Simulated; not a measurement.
# FeB2 (P6/mmm): notebook

The runs below take FeB2 through single point, with PBE.

All numbers are computed with an electronic-structure code; they aren't measurements. Logs are shortened: lines on timing, memory, paths and dates and some standing lists are left out, and cuts for length are marked.

### 1 Starting point

The structure is hexagonal, space group P6/mmm (No. 191). The conventional cell has a = 3.045 Å, b = 3.045 Å, c = 3.035 Å, α = 90.00°, β = 90.00°, γ = 120.00°. Fe (site symmetry 6/mmm) has 12 B at 2.32 Å as nearest neighbours. Around B (site symmetry -6m2) lie 3 B at 1.76 Å.

### 2 Single point, PBE, collinear spin, ferromagnetic start

Contents of input.yaml:

```yaml
crystal:
  lattice:
    - [3.045, 0.0, 0.0]
    - [-1.5225, 2.6370473545, 0.0]
    - [0.0, 0.0, 3.035]
  atoms:
    - { symbol: Fe, position: [0.0, 0.0, 0.0], spin: 3.0 }
    - { symbol: B, position: [0.6666666667, 0.3333333333, 0.5] }
    - { symbol: B, position: [0.3333333333, 0.6666666667, 0.5] }
hamiltonian:
  xc: pbe
  pseudopotentials: { kind: paw }
magnetization:
  spin_polarized: true
kpoints:
  mp_grid: { grid: [10, 10, 9] }
scf:
  occupations: { method: gaussian, width: 0.023 }
output:
  forces: true
  stress: true
  eigenvalues: true
  write_density: true
  write_potential: true
  elf: true
  volumetric_format: npy
```

Potentials or basis: built-in PAW.

The run is started by

```
> dft run input.yaml --threads 2 --pin off --max-ram 5632MiB --backend cpu --events-out ev --progress --plain --runs-dir out
```

Output:

```text
Warning: RAYON_NUM_THREADS=2 ignored (pool sized by the plan → 2); use --threads N
Engine: dft, x86_64-unknown-linux-gnu
Pseudopotentials: kind: paw
Pseudopotential: Fe, paw, valence charge 16, recommended cutoff 420 eV (normal), Fe.paw
Pseudopotential: B, paw, valence charge 3, recommended cutoff 420 eV (normal), B.paw
Functional definition: PBE
  parameter kappa = 0.804
  parameter beta = 0.06672455060314922
  exchange = pbe_x(kappa = kappa, mu = beta*pi^2/3)
  correlation = pbe_c(beta = beta)
Crystal: 3 atoms, lattice volume = 24.370 Å³
Basis set: ecut = 420 eV, 467 PW (Γ), exchange–correlation on 48×48×48 points (8 copies of the dense FFT grid, shifted against one another)
Bands: 17, of which v1, the nominal top of the filled ones, is band 11 counted from 1 (10 counted from 0)
Symmetry: 24 space group operations
Space group: P6/mmm (ITA 191), of the structure as read, at distance tolerance 2.9e-5 Å
Magnetic group: BNS 191.233 (UNI 1463), of the structure as read, at distance tolerance 2.9e-5 Å
k-points: 70 of 900
Non-local potential: Fe, projectors of the file, l = 0: 3, l = 1: 2, l = 2: 3, l = 3: 1
Non-local potential: B, projectors of the file, l = 0: 2, l = 1: 2, l = 2: 1
PAW form: soft (Blöchl's): semilocal exchange-correlation on the pseudo side does not see the compensation charge
PAW one-centre angular grid: Fe, 590 points (default); XC on 64 Gauss nodes
PAW one-centre angular grid: B, 110 points (default); XC on 64 Gauss nodes
Initial density: superposition of atomic densities (chi_scale 0.1, normalization cell)
Starting moments: Σ|m| = 3 μB on 1 of 3 sites
Initial wavefunctions: pseudopotential atomic-orbital guess
Functional: x = pbe(κ = 0.804, μ = 0.2195149727645171), c = pbe(β = 0.06672455060314922)
SCF iter   1: F=—  HF=-4793.760824 eV  |F-HF|=—  |Δ(HF+E_count)|=         —  Δρ=9.37e-2 (↑6.00e-2 ↓9.37e-2)  dr2=6.63e0  dr2_m=1.53e-1  M=3.085 μB ∫|m|=3.188 μB  β_m=0.30  ethr=3.10e-3  ⟨swp⟩=4.3  Hψ=9947  notcnv=0
Mixer restart at iter 1: flushing history
preconditioner: auto → none  [insulator: Δε(μ)=0.026 eV  Ē_g=10.382 eV  σ=0.023 eV  W_gap=0.52  n_scr=8 (ndim 8)  ℏωp=28.1 eV  f_vac=0.000  D(μ)=1.32/eV (n_scr^D=8)  ε∞_Penn≈8.3]
SCF iter   2: F=—  HF=-4791.337441 eV  |F-HF|=—  |Δ(HF+E_count)|=    2.42e0  Δρ=4.18e-2 (↑4.18e-2 ↓3.76e-2)  dr2=8.56e-1  dr2_m=3.61e-2  M=2.754 μB ∫|m|=2.859 μB  β_m=0.27  ethr=3.10e-3  ⟨swp⟩=3.1  Hψ=6098  notcnv=0  defer=183
SCF iter   3: F=—  HF=-4791.728562 eV  |F-HF|=—  |Δ(HF+E_count)|=   3.91e-1  Δρ=1.83e-2 (↑1.83e-2 ↓1.58e-2)  dr2=9.70e-2  dr2_m=3.06e-2  M=2.722 μB ∫|m|=2.833 μB  β_m=0.41  ethr=3.10e-3  ⟨swp⟩=2.5  Hψ=4994  notcnv=0  defer=173
SCF iter   4: F=—  HF=-4792.110768 eV  |F-HF|=—  |Δ(HF+E_count)|=         —  Δρ=2.66e-2 (↑1.16e-2 ↓2.66e-2)  dr2=9.30e-2  dr2_m=7.52e-2  M=2.526 μB ∫|m|=2.648 μB  β_m=0.41  ethr=4.41e-4  ⟨swp⟩=2.5  Hψ=4648  notcnv=0  defer=170
Mixer restart at iter 4: flushing history
SCF iter   5: F=—  HF=-4792.282907 eV  |F-HF|=—  |Δ(HF+E_count)|=   1.72e-1  Δρ=2.01e-2 (↑2.01e-2 ↓1.07e-2)  dr2=1.55e-2  dr2_m=4.95e-2  M=2.505 μB ∫|m|=2.627 μB  β_m=0.51  ethr=4.23e-4  ⟨swp⟩=3.0  Hψ=4595  notcnv=0  defer=174
SCF iter   6: F=—  HF=-4792.299489 eV  |F-HF|=—  |Δ(HF+E_count)|=   1.66e-2  Δρ=1.76e-2 (↑2.85e-3 ↓1.76e-2)  dr2=7.60e-2  dr2_m=1.85e-2  M=2.481 μB ∫|m|=2.602 μB  β_m=0.33  ethr=7.03e-5  ⟨swp⟩=2.5  Hψ=5528  notcnv=0  defer=177
SCF iter   7: F=—  HF=-4792.339693 eV  |F-HF|=—  |Δ(HF+E_count)|=   4.02e-2  Δρ=5.41e-3 (↑5.41e-3 ↓3.89e-3)  dr2=3.97e-4  dr2_m=4.69e-3  M=2.465 μB ∫|m|=2.584 μB  β_m=0.61  ethr=7.03e-5  ⟨swp⟩=3.0  Hψ=5082  notcnv=0  defer=177
SCF iter   8: F=—  HF=-4792.341554 eV  |F-HF|=—  |Δ(HF+E_count)|=   1.86e-3  Δρ=1.12e-3 (↑1.12e-3 ↓4.32e-4)  dr2=1.24e-4  dr2_m=1.26e-4  M=2.444 μB ∫|m|=2.561 μB  β_m=0.74  ethr=1.80e-6  ⟨swp⟩=2.1  Hψ=5265  notcnv=0  defer=176
SCF iter   9: F=—  HF=-4792.341585 eV  |F-HF|=—  |Δ(HF+E_count)|=         —  Δρ=5.74e-4 (↑4.24e-4 ↓5.74e-4)  dr2=2.49e-4  dr2_m=3.27e-6  M=2.442 μB ∫|m|=2.558 μB  β_m=0.74  ethr=5.63e-7  ⟨swp⟩=2.2  Hψ=3164  notcnv=0  defer=176
Mixer restart at iter 9: flushing history
SCF iter  10: F=—  HF=-4792.341827 eV  |F-HF|=—  |Δ(HF+E_count)|=   2.42e-4  Δρ=1.08e-3 (↑9.89e-4 ↓1.08e-3)  dr2=8.20e-4  dr2_m=3.48e-6  M=2.438 μB ∫|m|=2.554 μB  β_m=0.47  ethr=5.63e-7  ⟨swp⟩=2.0  Hψ=4560  notcnv=0  defer=177  recentre
SCF iter  11: F=—  HF=-4792.341654 eV  |F-HF|=—  |Δ(HF+E_count)|=   1.73e-4  Δρ=1.33e-4 (↑1.33e-4 ↓1.06e-4)  dr2=9.66e-6  dr2_m=1.02e-6  M=2.440 μB ∫|m|=2.556 μB  β_m=0.59  ethr=5.63e-7  ⟨swp⟩=2.0  Hψ=4483  notcnv=0  defer=177
SCF iter  12: F=—  HF=-4792.341673 eV  |F-HF|=—  |Δ(HF+E_count)|=   1.87e-5  Δρ=5.95e-5 (↑2.46e-5 ↓5.95e-5)  dr2=1.46e-6  dr2_m=1.86e-7  M=2.440 μB ∫|m|=2.556 μB  β_m=0.58  ethr=4.39e-8  ⟨swp⟩=2.4  Hψ=3226  notcnv=0  defer=177
SCF iter  13: F=—  HF=-4792.341675 eV  |F-HF|=—  |Δ(HF+E_count)|=   1.41e-6  Δρ=1.04e-5 (↑1.03e-5 ↓1.04e-5)  dr2=2.55e-9  dr2_m=2.27e-8  M=2.440 μB ∫|m|=2.556 μB  β_m=0.79  ethr=6.62e-9  ⟨swp⟩=2.1  Hψ=3255  notcnv=0  defer=177
SCF iter  14: F=-4792.341675 eV  HF=-4792.341675 eV  |F-HF|=5.91e-9  |Δ(HF+E_count)|=   2.88e-8  Δρ=5.72e-6 (↑2.04e-6 ↓5.72e-6)  dr2=7.11e-9  dr2_m=2.77e-9  M=2.440 μB ∫|m|=2.556 μB  ethr=1.16e-11  ⟨swp⟩=8.6  Hψ=13329  notcnv=0
SCF 1 converged in 14 iterations: F = -4792.341675 eV  dr2 = 7.11e-9
SCF converged after 14 iterations
Magnetization: 2.4398 μB (12.2199 up, 9.7801 down)
Absolute magnetization: 2.5581 μB (∫|ρ↑−ρ↓|, with the PAW one-centre terms)
Spin contamination: 0.0429 ħ² per cell (⟨S²⟩ above its minimum at these occupations)
Per-site moments (μB) at R_I (Å): [(2.234154299669451, 0.9579846261504426), (0.06026464375235058, 0.7251880224907472), (0.060264643752350515, 0.7251880224907472)]
Free energy (F): -4792.341675 eV
Harris-Foulkes:  -4792.341675 eV  (|F-HF|=5.91e-9)
Internal energy: -4792.341126 eV  (E = F + TS)
E sigma→0 (E₀):  -4792.341400 eV
Entropy (-TS):   -0.000548 eV (-0.183 meV/atom)
Fermi energy:    15.385862 eV
--- Per-component energies (eV) ---
  E_band       = -228.236387
  E_kinetic    = 446.507693
  E_local      = -2567.518135  (includes V_loc(G=0)·N_el)
  E_nonlocal   = 243.503023
  E_hartree    = 1090.722995
  E_xc         = -181.803632
  E_vxc        = -227.680865  (∫ρ·V_xc dr)
  E_paw        = -1523.977203  (= ΣΔE_a)
  E_vpaw       = -304.499384  (= ΣTr[D̂ρ^β])
  E_aug_tail   = 0.000815  (compensation charges beyond the density's cutoff)
  E_ewald      = -2299.776681
  E_smearing   = -0.000548  (= −TS)
  E_closure    = -0.000000  (closes the sum)
  Σ components = -4792.341675   (vs F -4792.341675, Δ=0.00e0)
--- Forces (eV/Å), atoms counted from 1 ---
  atom   1  Fe    -0.00000000    -0.00000000     0.00000000
  atom   2  B     -0.00000000    -0.00000000     0.00000000
  atom   3  B     -0.00000000     0.00000000    -0.00000000
  max |Σ_I F_I| component: 5.55e-17 eV/Å
--- Stress (GPa, compression-positive) ---
      -12.860058       0.000000       0.000000
       -0.000000     -12.860058       0.000000
        0.000000       0.000000      -6.525811
  P = ⅓ Tr σ = -10.7486 GPa (-107.486 kbar)
--- Band table (eV; the first three rows and the last of 140) ---
  k-point 0 ↑: bands = ["-73.5597", "-39.7576", "-39.5318", "-39.5318", "0.8324", "10.8867", "10.9313", "10.9313", "12.9562", "12.9562", "13.0938", "16.2750", "16.2750", "20.0158", "20.0158", "22.0861", "22.1095"]
  k-point 1 ↑: bands = ["-73.5594", "-39.7614", "-39.5315", "-39.5315", "1.0005", "10.4757", "11.0398", "11.0398", "12.8128", "12.8128", "12.8849", "16.1213", "16.1213", "20.3652", "20.3652", "22.0565", "23.0865"]
  k-point 2 ↑: bands = ["-73.5588", "-39.7711", "-39.5307", "-39.5307", "1.4868", "9.2514", "11.3483", "11.3483", "12.4870", "12.4870", "12.7712", "15.6973", "15.6973", "21.2759", "21.2759", "21.9822", "25.2749"]
  k-point 69 ↓: bands = ["-70.9225", "-37.1611", "-37.0280", "-37.0188", "6.3975", "7.4053", "9.0419", "10.9271", "11.4936", "15.8520", "16.4405", "16.7955", "17.1563", "17.6858", "19.8286", "25.7344", "26.2003"]
```

v_z.tsv:

```text
# z_ang	v_es[eV]	v_tot_up[eV]	v_tot_dn[eV]
# format = dft-planar-average/11
# xc	pbe
# density_cutoff_ev	1680
# datasets	Fe=:simpson_from_first_knot:soft	B=:simpson_from_first_knot:soft
# lattice	3.045000000	0.000000000	0.000000000
# lattice	-1.522500000	2.637047355	0.000000000
# lattice	0.000000000	0.000000000	3.035000000
# sites	3
# site	26	0.000000000	0.000000000	0.000000000
# site	5	1.522500000	0.879015785	1.517500000
# site	5	0.000000000	1.758031570	1.517500000
0.000000	2.247671e0	-1.113819e1	-1.055577e1
0.126458	2.592839e0	-1.068126e1	-1.017526e1
0.252917	3.591116e0	-9.396113e0	-9.061796e0
0.379375	5.131340e0	-7.512042e0	-7.333403e0
0.505833	6.957879e0	-5.383280e0	-5.270744e0
0.632292	8.693452e0	-3.438652e0	-3.318313e0
[... 16 lines left out ...]
2.782083	3.591116e0	-9.396113e0	-9.061796e0
2.908542	2.592839e0	-1.068126e1	-1.017526e1
```

Wall time 9 s (2 threads of Intel Xeon at 2.50GHz (Skylake/Cascade Lake), shared host); peak memory 0.37 GiB.

Results:

```yaml
Free_energy: -4792.3417 eV
Pressure: -10.7 GPa
Band_gap_on_the_k_mesh: none (metal or under the smearing width)
Net_moment: 2.44 μB per cell
Absolute_moment: 2.56 μB per cell
Site_moments: Fe +2.23; B +0.06 μB
```

Stress tensor (GPa, compression positive):
```
-12.86   0.00   0.00
  0.00 -12.86   0.00
  0.00   0.00  -6.53
```

Caveat: a cell with one magnetic atom can't hold antiferromagnetic order, which such compounds often take.

### 3 Single point, PBE, collinear spin, ferromagnetic start

Changes to input.yaml since step 2:

```diff
@@ -17,3 +17,3 @@
 scf:
-  occupations: { method: gaussian, width: 0.023 }
+  occupations: { method: gaussian, width: 0.024 }
 output:
@@ -22,5 +22 @@
   eigenvalues: true
-  write_density: true
-  write_potential: true
-  elf: true
-  volumetric_format: npy
```

Potentials or basis: built-in PAW.

The run is started by

```
> dft run input.yaml --threads 2 --pin off --max-ram 5632MiB --backend cpu --events-out ev --progress --plain --runs-dir out
```

It took 7.5 s on 2 threads of Intel Xeon at 2.50GHz (Skylake/Cascade Lake), shared host; peak memory 0.36 GiB.

The run converged. Its results:

```yaml
Free_energy: -4792.3417 eV
Pressure: -10.8 GPa
Band_gap_on_the_k_mesh: none (metal or under the smearing width)
Net_moment: 2.44 μB per cell
Absolute_moment: 2.56 μB per cell
Site_moments: Fe +2.23; B +0.06 μB
```

Stress tensor (GPa, compression positive):
```
-12.87   0.00   0.00
  0.00 -12.87   0.00
  0.00   0.00  -6.55
```

Levels at points of the mesh, in eV from the Fermi level:
Spin up:
```tsv
k point	band 9	band 10	band 11	band 12	band 13	band 14	band 15	band 16
(0.00, 0.00, 0.00)	-2.43	-2.43	-2.29	0.89	0.89	4.63	4.63	6.70
(0.00, -0.50, 0.00)	-4.08	-2.63	-2.16	-1.81	3.70	4.11	5.46	7.51
```
Spin down:
```
            k point  band 6  band 7  band 8  band 9  band 10  band 11  band 12  band 13  band 14  band 15
 (0.00, 0.00, 0.00)   -3.23   -3.23   -2.48   -2.28    -0.44    -0.44     2.27     2.27     4.87     4.87
(0.00, -0.50, 0.00)  -10.01   -3.80   -3.23   -2.79    -0.70     0.17     0.67     3.68     5.00     6.31
```

Caveat: a cell with one magnetic atom can't hold antiferromagnetic order, which such compounds often take.

### 4 Single point, PBE, collinear spin, ferromagnetic start

Changes to input.yaml since step 3:

```diff
@@ -17,3 +17,3 @@
 scf:
-  occupations: { method: gaussian, width: 0.024 }
+  occupations: { method: gaussian, width: 0.025 }
 output:
@@ -22 +22,5 @@
   eigenvalues: true
+  write_density: true
+  write_potential: true
+  elf: true
+  volumetric_format: npy
```

The run is started by

```
> dft run input.yaml --threads 2 --pin off --max-ram 5632MiB --backend cpu --events-out ev --progress --plain --runs-dir out
```

It took 7.6 s on 2 threads of Intel Xeon at 2.50GHz (Skylake/Cascade Lake), shared host; peak memory 0.37 GiB.

It converged, with:

| Quantity | Value |
| --- | --- |
| Free energy | -4792.3417 eV |
| Pressure | -10.8 GPa |
| Band gap on the k mesh | none (metal or under the smearing width) |
| Net moment | 2.44 μB per cell |
| Absolute moment | 2.56 μB per cell |
| Site moments | Fe +2.23; B +0.06 μB |

Stress tensor (GPa, compression positive):
```
-12.87   0.00   0.00
  0.00 -12.87   0.00
  0.00   0.00  -6.57
```

Levels at points of the mesh, in eV from the Fermi level:
Spin up:
```csv
k point,band 10,band 11,band 12,band 13,band 14,band 15
"(0.00, 0.00, 0.00)",-2.43,-2.29,0.89,0.89,4.63,4.63
"(0.00, -0.50, 0.00)",-2.63,-2.16,-1.81,3.70,4.11,5.46
```
Spin down:
```csv
k point,band 7,band 8,band 9,band 10,band 11,band 12,band 13,band 14
"(0.00, 0.00, 0.00)",-3.23,-2.48,-2.28,-0.44,-0.44,2.27,2.27,4.87
"(0.00, -0.50, 0.00)",-3.80,-3.23,-2.79,-0.70,0.17,0.67,3.67,5.00
```

Caveat: a cell with one magnetic atom can't hold antiferromagnetic order, which such compounds often take.

### 5 Single point, PBE, collinear spin, ferromagnetic start

Changes to input.yaml since step 4:

```diff
@@ -17,3 +17,3 @@
 scf:
-  occupations: { method: gaussian, width: 0.025 }
+  occupations: { method: gaussian, width: 0.026 }
 output:
@@ -22,5 +22 @@
   eigenvalues: true
-  write_density: true
-  write_potential: true
-  elf: true
-  volumetric_format: npy
```

The run is started by

```
> dft run input.yaml --threads 2 --pin off --max-ram 5632MiB --backend cpu --events-out ev --progress --plain --runs-dir out
```

Wall time 7.4 s (2 threads of Intel Xeon at 2.50GHz (Skylake/Cascade Lake), shared host); peak memory 0.37 GiB.

It converged, with:

```
Free energy            : -4792.3418 eV
Pressure               : -10.8 GPa
Band gap on the k mesh : none (metal or under the smearing width)
Net moment             : 2.44 μB per cell
Absolute moment        : 2.55 μB per cell
Site moments           : Fe +2.23; B +0.06 μB
```

Stress tensor (GPa, compression positive):
```
-12.88   0.00   0.00
  0.00 -12.88   0.00
  0.00   0.00  -6.59
```

Levels at points of the mesh, in eV from the Fermi level:
Spin up:
```
            k point  band 9  band 10  band 11  band 12  band 13  band 14  band 15  band 16
 (0.00, 0.00, 0.00)   -2.43    -2.43    -2.29     0.89     0.89     4.63     4.63     6.70
(0.00, -0.50, 0.00)   -4.08    -2.63    -2.16    -1.81     3.70     4.11     5.46     7.51
```
Spin down:
| k point | band 6 | band 7 | band 8 | band 9 | band 10 | band 11 | band 12 | band 13 | band 14 | band 15 |
| --- | --- | --- | --- | --- | --- | --- | --- | --- | --- | --- |
| (0.00, 0.00, 0.00) | -3.24 | -3.24 | -2.48 | -2.28 | -0.45 | -0.45 | 2.27 | 2.27 | 4.87 | 4.87 |
| (0.00, -0.50, 0.00) | -10.01 | -3.80 | -3.23 | -2.79 | -0.70 | 0.17 | 0.67 | 3.67 | 5.00 | 6.31 |

Caveat: a cell with one magnetic atom can't hold antiferromagnetic order, which such compounds often take.

### 6 Single point, PBE, collinear spin, ferromagnetic start

Changes to input.yaml since step 5:

```diff
@@ -17,3 +17,3 @@
 scf:
-  occupations: { method: gaussian, width: 0.026 }
+  occupations: { method: gaussian, width: 0.027 }
 output:
```

Potentials or basis: built-in PAW.

The run is started by

```
> dft run input.yaml --threads 2 --pin off --max-ram 5632MiB --backend cpu --events-out ev --progress --plain --runs-dir out
```

It took 7.8 s on 2 threads of Intel Xeon at 2.50GHz (Skylake/Cascade Lake), shared host; peak memory 0.37 GiB.

It converged, with:

```yaml
Free_energy: -4792.3418 eV
Pressure: -10.8 GPa
Band_gap_on_the_k_mesh: none (metal or under the smearing width)
Net_moment: 2.43 μB per cell
Absolute_moment: 2.55 μB per cell
Site_moments: Fe +2.23; B +0.06 μB
```

Stress tensor (GPa, compression positive):
```
-12.89   0.00   0.00
  0.00 -12.89   0.00
  0.00   0.00  -6.62
```

Levels at points of the mesh, in eV from the Fermi level:
Spin up:
```tsv
k point	band 9	band 10	band 11	band 12	band 13	band 14	band 15	band 16
(0.00, 0.00, 0.00)	-2.43	-2.43	-2.29	0.89	0.89	4.63	4.63	6.70
(0.00, -0.50, 0.00)	-4.08	-2.63	-2.16	-1.81	3.70	4.11	5.46	7.51
```
Spin down:
```
            k point  band 6  band 7  band 8  band 9  band 10  band 11  band 12  band 13  band 14  band 15
 (0.00, 0.00, 0.00)   -3.24   -3.24   -2.48   -2.28    -0.45    -0.45     2.27     2.27     4.87     4.87
(0.00, -0.50, 0.00)  -10.01   -3.80   -3.23   -2.79    -0.70     0.17     0.67     3.67     4.99     6.31
```

Caveat: a cell with one magnetic atom can't hold antiferromagnetic order, which such compounds often take.

### 7 Summary

| smearing | gap on the mesh (eV) | pressure (GPa) | moment (μB) |
| --- | --- | --- | --- |
| gaussian 0.023 eV | none | -10.7 | 2.44 |
| gaussian 0.024 eV | none | -10.8 | 2.44 |
| gaussian 0.025 eV | none | -10.8 | 2.44 |
| gaussian 0.026 eV | none | -10.8 | 2.44 |
| gaussian 0.027 eV | none | -10.8 | 2.43 |

Alike in all rows: task single point; level PBE; potentials or basis built-in PAW; spin collinear, ferromagnetic start; cell as given; k mesh 10 × 10 × 9; cutoff (eV) 420.

Every run on the cell as given and a fine mesh finds a metal.

Caveats: a cell with one magnetic atom can't hold antiferromagnetic order, which such compounds often take.

Total energies depend on the potentials used, so only differences within one code and one set of settings carry meaning.
